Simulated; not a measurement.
This script for a breakdown of dispersion, smearing and cutoff terms of HfTa, space group Cmmm with the DFT code, driven from Python holds a mistake.

`terms_hfta.py`:
```python
"""Taking single terms out of the free energy of HfTa."""

import dft

structure = (
    dft.Lattice.of((1.712747, -2.399601, 0.0), (1.712747, 2.399601, 0.0), (0.0, 0.0, 4.847555))
    .atom("Hf", (0.0, 0.0, 0.0))
    .atom("Ta", (0.5, 0.5, 0.5))
)

calculation = structure.calculation().occupations("cold", width=0.05)
with_term = calculation.functional("revpbe", dispersion="d4").basis(340).cutoff_correction(490).run().report
without = calculation.functional("revpbe").basis(340).run().report
finer = calculation.functional("revpbe").basis(490).run().report
removed = dft.free_energy_without(with_term, dft.EnergyTerm.DISPERSION)
print(f"dispersion term            {with_term['components']['e_disp']:.5f} eV")
print(f"F less dispersion          {removed:.5f} eV, run without it {without['free_energy_ev']:.5f} eV")
print(f"F less smearing term       {dft.free_energy_without(without, dft.EnergyTerm.SMEARING):.5f} eV")
print(f"estimated gain to 490 eV   {with_term['cutoff_correction']['energy_ev']:.5f} eV, found {finer['free_energy_ev'] - without['free_energy_ev']:.5f} eV")
```

```console
$ python terms_hfta.py
Traceback (most recent call last):
  File "terms_hfta.py", line 12, in <module>
    with_term = calculation.functional("revpbe", dispersion="d4").basis(340).cutoff_correction(490).run().report
                ~~~~~~~~~~~~~~~~~~~~~~~~~~~~~~~~~~~~~~~~~~~~~~~~~~~~~~~~~~~~~~~~~~~~~~~~~~~~~~~~~~~~~~~^^
  ...
dft.errors.InputError: no k-points: add .kpoints(mesh), or .kpoints with spacing=, density= or length=, or points= for k-points listed one by one  [kpoints.mp_grid]
$ echo $?
1
```
(Library frames cut from the traceback.)

What is wrong, and how is it mended?

The fault: the k-points aren't stated. The change:

```diff
--- before
+++ after
@@ -10,3 +10,7 @@
 
-calculation = structure.calculation().occupations("cold", width=0.05)
+calculation = (
+    structure.calculation()
+    .kpoints(8, 8, 5)
+    .occupations("cold", width=0.05)
+)
 with_term = calculation.functional("revpbe", dispersion="d4").basis(340).cutoff_correction(490).run().report
```

The mended script runs so:

```console
$ python terms_hfta.py
DeckWarning: basis.ecutwfc = 340 eV is below the records' recommended 420 eV, and the density's cutoff is lower with it unless basis.ecutrho_ratio is high enough to keep the records' density cutoff: compare with a run at a higher cutoff
dispersion term            -0.68968 eV
F less dispersion          -25671.02957 eV, run without it -25671.02957 eV
F less smearing term       -25671.02988 eV
estimated gain to 490 eV   -0.01409 eV, found -0.01400 eV
```
(Warnings from the package without file and line.)

Absolute energies stand on the zero of these potentials, so only differences at equal settings mean something. A total without «per atom» is that of the cell as typed. The cutoff lies under the one recommended for these potentials in some of the runs. The run is spin-unpolarised. Dispersion corrections can be off by several per cent in the lattices of metals, and by several GPa in the pressure at a fixed cell. For a metal this k-point mesh is coarse: on a finer one energies can move by several to tens of meV an atom and pressures by half a GPa or more, differences at one mesh by less. Spin-orbit coupling, which matters for elements this heavy, is left out. This cell is a computed structure, which may not be the phase found in nature. The whole script took 7.1 s on 1 thread of Arm Neoverse V2, on a shared host, peak memory 0.43 GiB.

(Lines on the test bed's own set-up are left out of the output.)
